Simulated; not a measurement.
# Zr3O: tests of the settings, part 2 of 2

Aim, for Zr3O: sweep the length of the Broyden history, then see how the mixing preconditioner moves the results.

DFT PBE, scalar-relativistic, plane waves, PAW. The steps go on from the part before.

### 7 What the length of the Broyden history changes

The COD entry's cell or inner coordinates are ideal or old and differ from later refinements, so a difference from it is no clean test against experiment.

All start from plain superposed atomic densities. The mixer is switched to Broyden's for this series.

| length of the Broyden history | converged | SCF cycles | energy above the lowest (meV/atom) | CPU time |
| --- | --- | --- | --- | --- |
| 1 | yes | 13 | 0.00 | 50 s |
| 3 | yes | 10 | 0.00 | 46 s |
| 8 | yes | 10 | 0.00 | 52 s |
| 16 | yes | 10 | 0.00 | 52 s |

Times: CPU seconds on a shared machine, a rough guide.

Residual dr2 (eV) at cycles 1, 3, 5 and 9:

| length of the Broyden history | 1 | 3 | 5 | 9 |
| --- | --- | --- | --- | --- |
| 1 | 9.4e+00 | 2.8e-01 | 2.0e-03 | 4.0e-06 |
| 3 | 9.4e+00 | 2.8e-01 | 1.0e-03 | 3.0e-07 |
| 8 | 9.4e+00 | 2.8e-01 | 1.0e-03 | 6.8e-08 |
| 16 | 9.4e+00 | 2.8e-01 | 1.0e-03 | 6.8e-08 |

### 8 Mixing preconditioner: none

The input, input.yaml:

```yaml
crystal:
  lattice:
    - [5.6172009101, 0.0, 0.0]
    - [-2.8086004551, 4.8646386863, 0.0]
    - [0.0, 0.0, 5.185]
  atoms:
    - { symbol: Zr, position: [0.3333, 0.0, 0.0] }
    - { symbol: Zr, position: [0.3333, 0.3333, 0.5] }
    - { symbol: Zr, position: [0.0, 0.3333, 0.0] }
    - { symbol: Zr, position: [0.6667, 0.0, 0.5] }
    - { symbol: Zr, position: [0.6667, 0.6667, 0.0] }
    - { symbol: Zr, position: [0.0, 0.6667, 0.5] }
    - { symbol: O, position: [0.3333333333, 0.6666666667, 0.25] }
    - { symbol: O, position: [0.6666666667, 0.3333333333, 0.75] }
basis:
  ecutwfc: 420
kpoints:
  mp_grid: { grid: [6, 6, 8] }
hamiltonian:
  xc: pbe
scf:
  occupations: { method: gaussian, width: 0.1 }
  mixing: { preconditioner: none }
  max_iter: 120
  lower_state_search: "off"
  initial_density: { chi_scale: 0, normalization: atom }
output:
  forces: true
  stress: true
  eigenvalues: true
```

On the command line:

```bash
$ dft run input.yaml --threads 2 --pin off --max-ram 5120MiB --backend cpu --events-out ev --progress --plain --runs-dir out
```

What it wrote, shortened:

```text
Warning: RAYON_NUM_THREADS=2 ignored (pool sized by the plan → 2); use --threads N
[...]
Pseudopotentials: kind: paw
Pseudopotential: Zr, paw, valence charge 12, recommended cutoff 420 eV (normal), Zr.paw
Pseudopotential: O, paw, valence charge 6, recommended cutoff 420 eV (normal), O.paw
Functional definition: PBE
[...]
Crystal: 8 atoms, lattice volume = 141.684 Å³
Basis set: ecut = 420 eV, 2777 PW (Γ), exchange–correlation on 80×80×72 points (8 copies of the dense FFT grid, shifted against one another)
Bands: 51, of which v1, the nominal top of the filled ones, is band 42 counted from 1 (41 counted from 0)
Symmetry: 12 space group operations
Space group: P6322 (ITA 182), of the structure as read, at distance tolerance 5.2e-5 Å
k-points: 35 of 288 (time reversal used)
[...]
SCF converged after 8 iterations
Free energy (F): -26244.001727 eV
[...]
E sigma→0 (E₀):  -26243.989124 eV
Entropy (-TS):   -0.025205 eV (-3.151 meV/atom)
Fermi energy:    14.939119 eV
[...]
--- Forces (eV/Å), atoms counted from 1 ---
  atom   1  Zr     0.46502002     0.00000000     0.00000000
  atom   2  Zr     0.23251001     0.40271915    -0.00000000
  atom   3  Zr    -0.23251001     0.40271915    -0.00000000
  atom   4  Zr    -0.46502002    -0.00000000    -0.00000000
  atom   5  Zr    -0.23251001    -0.40271915     0.00000000
  atom   6  Zr     0.23251001    -0.40271915     0.00000000
  atom   7  O      0.00000000     0.00000000    -0.00000000
  atom   8  O     -0.00000000     0.00000000    -0.00000000
[...]
--- Stress (GPa, compression-positive) ---
        1.735057      -0.000000      -0.000000
       -0.000000       1.735057      -0.000000
        0.000000      -0.000000       2.145328
  P = ⅓ Tr σ = 1.8718 GPa (18.718 kbar)
--- Band table (eV; the first three rows and the last of 35) ---
[...]
```

Run time: 22 s. Hardware: 2 threads of Intel Xeon at 2.50GHz (Skylake/Cascade Lake), shared host; peak memory 0.49 GiB.

Result: -3280.4986 eV/atom at zero smearing, pressure 1.87 GPa, largest force 0.465 eV/Å and no gap on the mesh.

### 9 Mixing preconditioner set to kerker

input.yaml: that of step 8 with these lines changed.

```diff
@@ -22,3 +22,3 @@
   occupations: { method: gaussian, width: 0.1 }
-  mixing: { preconditioner: none }
+  mixing: { preconditioner: kerker }
   max_iter: 120
```

On the command line:

```bash
$ dft run input.yaml --threads 2 --pin off --max-ram 5120MiB --backend cpu --events-out ev --progress --plain --runs-dir out
```

What it wrote, shortened:

```text
Warning: RAYON_NUM_THREADS=2 ignored (pool sized by the plan → 2); use --threads N
[...]
Pseudopotentials: kind: paw
Pseudopotential: Zr, paw, valence charge 12, recommended cutoff 420 eV (normal), Zr.paw
Pseudopotential: O, paw, valence charge 6, recommended cutoff 420 eV (normal), O.paw
Functional definition: PBE
[...]
Crystal: 8 atoms, lattice volume = 141.684 Å³
Basis set: ecut = 420 eV, 2777 PW (Γ), exchange–correlation on 80×80×72 points (8 copies of the dense FFT grid, shifted against one another)
Bands: 51, of which v1, the nominal top of the filled ones, is band 42 counted from 1 (41 counted from 0)
Symmetry: 12 space group operations
Space group: P6322 (ITA 182), of the structure as read, at distance tolerance 5.2e-5 Å
k-points: 35 of 288 (time reversal used)
[...]
SCF converged after 8 iterations
Free energy (F): -26244.001727 eV
[...]
E sigma→0 (E₀):  -26243.989124 eV
Entropy (-TS):   -0.025205 eV (-3.151 meV/atom)
Fermi energy:    14.939150 eV
[...]
--- Forces (eV/Å), atoms counted from 1 ---
  atom   1  Zr     0.46501568     0.00000000     0.00000000
  atom   2  Zr     0.23250784     0.40271540     0.00000000
  atom   3  Zr    -0.23250784     0.40271540    -0.00000000
  atom   4  Zr    -0.46501568    -0.00000000    -0.00000000
  atom   5  Zr    -0.23250784    -0.40271540     0.00000000
  atom   6  Zr     0.23250784    -0.40271540     0.00000000
  atom   7  O      0.00000000     0.00000000    -0.00000000
  atom   8  O     -0.00000000     0.00000000     0.00000000
[...]
--- Stress (GPa, compression-positive) ---
        1.735221      -0.000000       0.000000
       -0.000000       1.735221       0.000000
        0.000000      -0.000000       2.145383
  P = ⅓ Tr σ = 1.8719 GPa (18.719 kbar)
--- Band table (eV; the first three rows and the last of 35) ---
[...]
```

Run time: 22 s. Hardware: 2 threads of Intel Xeon at 2.50GHz (Skylake/Cascade Lake), shared host; peak memory 0.49 GiB.

Result: -3280.4986 eV/atom at zero smearing, pressure 1.87 GPa, largest force 0.465 eV/Å and no gap on the mesh.

### 10 Mixing preconditioner: kerker-dos

input.yaml: that of step 9 with these lines changed.

```diff
@@ -22,3 +22,3 @@
   occupations: { method: gaussian, width: 0.1 }
-  mixing: { preconditioner: kerker }
+  mixing: { preconditioner: kerker_dos }
   max_iter: 120
```

On the command line:

```bash
$ dft run input.yaml --threads 2 --pin off --max-ram 5120MiB --backend cpu --events-out ev --progress --plain --runs-dir out
```

What it wrote, shortened:

```text
Warning: RAYON_NUM_THREADS=2 ignored (pool sized by the plan → 2); use --threads N
[...]
Pseudopotentials: kind: paw
Pseudopotential: Zr, paw, valence charge 12, recommended cutoff 420 eV (normal), Zr.paw
Pseudopotential: O, paw, valence charge 6, recommended cutoff 420 eV (normal), O.paw
Functional definition: PBE
[...]
Crystal: 8 atoms, lattice volume = 141.684 Å³
Basis set: ecut = 420 eV, 2777 PW (Γ), exchange–correlation on 80×80×72 points (8 copies of the dense FFT grid, shifted against one another)
Bands: 51, of which v1, the nominal top of the filled ones, is band 42 counted from 1 (41 counted from 0)
Symmetry: 12 space group operations
Space group: P6322 (ITA 182), of the structure as read, at distance tolerance 5.2e-5 Å
k-points: 35 of 288 (time reversal used)
[...]
SCF converged after 8 iterations
Free energy (F): -26244.001727 eV
[...]
E sigma→0 (E₀):  -26243.989124 eV
Entropy (-TS):   -0.025205 eV (-3.151 meV/atom)
Fermi energy:    14.939150 eV
[...]
--- Forces (eV/Å), atoms counted from 1 ---
  atom   1  Zr     0.46501259     0.00000000     0.00000000
  atom   2  Zr     0.23250629     0.40271272     0.00000000
  atom   3  Zr    -0.23250629     0.40271272     0.00000000
  atom   4  Zr    -0.46501259    -0.00000000     0.00000000
  atom   5  Zr    -0.23250629    -0.40271272     0.00000000
  atom   6  Zr     0.23250629    -0.40271272    -0.00000000
  atom   7  O      0.00000000    -0.00000000     0.00000000
  atom   8  O     -0.00000000     0.00000000     0.00000000
[...]
--- Stress (GPa, compression-positive) ---
        1.735218      -0.000000       0.000000
       -0.000000       1.735218       0.000000
       -0.000000       0.000000       2.145380
  P = ⅓ Tr σ = 1.8719 GPa (18.719 kbar)
--- Band table (eV; the first three rows and the last of 35) ---
[...]
```

Wall time 21 s (2 threads of Intel Xeon at 2.50GHz (Skylake/Cascade Lake), shared host); peak memory 0.49 GiB.

Read-out: -3280.4986 eV/atom at zero smearing, pressure 1.87 GPa, largest force 0.465 eV/Å and no gap on the mesh.

### 11 Mixing preconditioner: resta

input.yaml: that of step 10 with these lines changed.

```diff
@@ -22,3 +22,3 @@
   occupations: { method: gaussian, width: 0.1 }
-  mixing: { preconditioner: kerker_dos }
+  mixing: { preconditioner: resta, eps_inf: 10 }
   max_iter: 120
```

On the command line:

```bash
$ dft run input.yaml --threads 2 --pin off --max-ram 5120MiB --backend cpu --events-out ev --progress --plain --runs-dir out
```

What it wrote, shortened:

```text
Warning: RAYON_NUM_THREADS=2 ignored (pool sized by the plan → 2); use --threads N
[...]
Pseudopotentials: kind: paw
Pseudopotential: Zr, paw, valence charge 12, recommended cutoff 420 eV (normal), Zr.paw
Pseudopotential: O, paw, valence charge 6, recommended cutoff 420 eV (normal), O.paw
Functional definition: PBE
[...]
Crystal: 8 atoms, lattice volume = 141.684 Å³
Basis set: ecut = 420 eV, 2777 PW (Γ), exchange–correlation on 80×80×72 points (8 copies of the dense FFT grid, shifted against one another)
Bands: 51, of which v1, the nominal top of the filled ones, is band 42 counted from 1 (41 counted from 0)
Symmetry: 12 space group operations
Space group: P6322 (ITA 182), of the structure as read, at distance tolerance 5.2e-5 Å
k-points: 35 of 288 (time reversal used)
[...]
SCF converged after 8 iterations
Free energy (F): -26244.001727 eV
[...]
E sigma→0 (E₀):  -26243.989124 eV
Entropy (-TS):   -0.025205 eV (-3.151 meV/atom)
Fermi energy:    14.939147 eV
[...]
--- Forces (eV/Å), atoms counted from 1 ---
  atom   1  Zr     0.46503993     0.00000000     0.00000000
  atom   2  Zr     0.23251997     0.40273640     0.00000000
  atom   3  Zr    -0.23251997     0.40273640     0.00000000
  atom   4  Zr    -0.46503993    -0.00000000     0.00000000
  atom   5  Zr    -0.23251997    -0.40273640     0.00000000
  atom   6  Zr     0.23251997    -0.40273640     0.00000000
  atom   7  O      0.00000000     0.00000000    -0.00000000
  atom   8  O     -0.00000000     0.00000000     0.00000000
[...]
--- Stress (GPa, compression-positive) ---
        1.735207      -0.000000      -0.000000
        0.000000       1.735207       0.000000
        0.000000       0.000000       2.145346
  P = ⅓ Tr σ = 1.8719 GPa (18.719 kbar)
--- Band table (eV; the first three rows and the last of 35) ---
[...]
```

Wall time 21 s (2 threads of Intel Xeon at 2.50GHz (Skylake/Cascade Lake), shared host); peak memory 0.49 GiB.

Read-out: -3280.4986 eV/atom at zero smearing, pressure 1.87 GPa, largest force 0.465 eV/Å and no gap on the mesh.

### 12 The sweep of the mixing preconditioner side by side

All start from plain superposed atomic densities.

| mixing preconditioner | converged | SCF cycles | energy above the lowest (meV/atom) | CPU time |
| --- | --- | --- | --- | --- |
| none | yes | 8 | 0.00 | 44 s |
| kerker | yes | 8 | 0.00 | 42 s |
| kerker-dos | yes | 8 | 0.00 | 40 s |
| resta | yes | 8 | 0.00 | 40 s |

Times: CPU seconds on a shared machine, a rough guide.

Residual dr2 (eV) at cycles 1, 3, 5 and 9:

| mixing preconditioner | 1 | 3 | 5 | 9 |
| --- | --- | --- | --- | --- |
| none | 9.4e+00 | 3.0e-01 | 2.5e-03 | done |
| kerker | 9.4e+00 | 2.6e-01 | 2.0e-04 | done |
| kerker-dos | 9.4e+00 | 2.6e-01 | 1.7e-04 | done |
| resta | 9.4e+00 | 2.4e-01 | 3.1e-04 | done |

### 13 Results

The summary covers parts 1 to 2.

| quantity | value |
| --- | --- |
| fewest cycles, length of the Broyden history | 10 with 3, 8 and 16 |
| fewest cycles, mixing preconditioner | 8 with none, kerker, kerker-dos and resta |

What this shows: For the length of the Broyden history, the fewest cycles, 10, come with 3, 8 and 16; the most, 13, with 1. The converged energies agree, as they must where the state is the same. The mixing preconditioner leaves the count of cycles at 8. The listed cell is far from this method's equilibrium (1.9 GPa, forces up to 0.47 eV/Å), so its values are not those of the relaxed crystal.
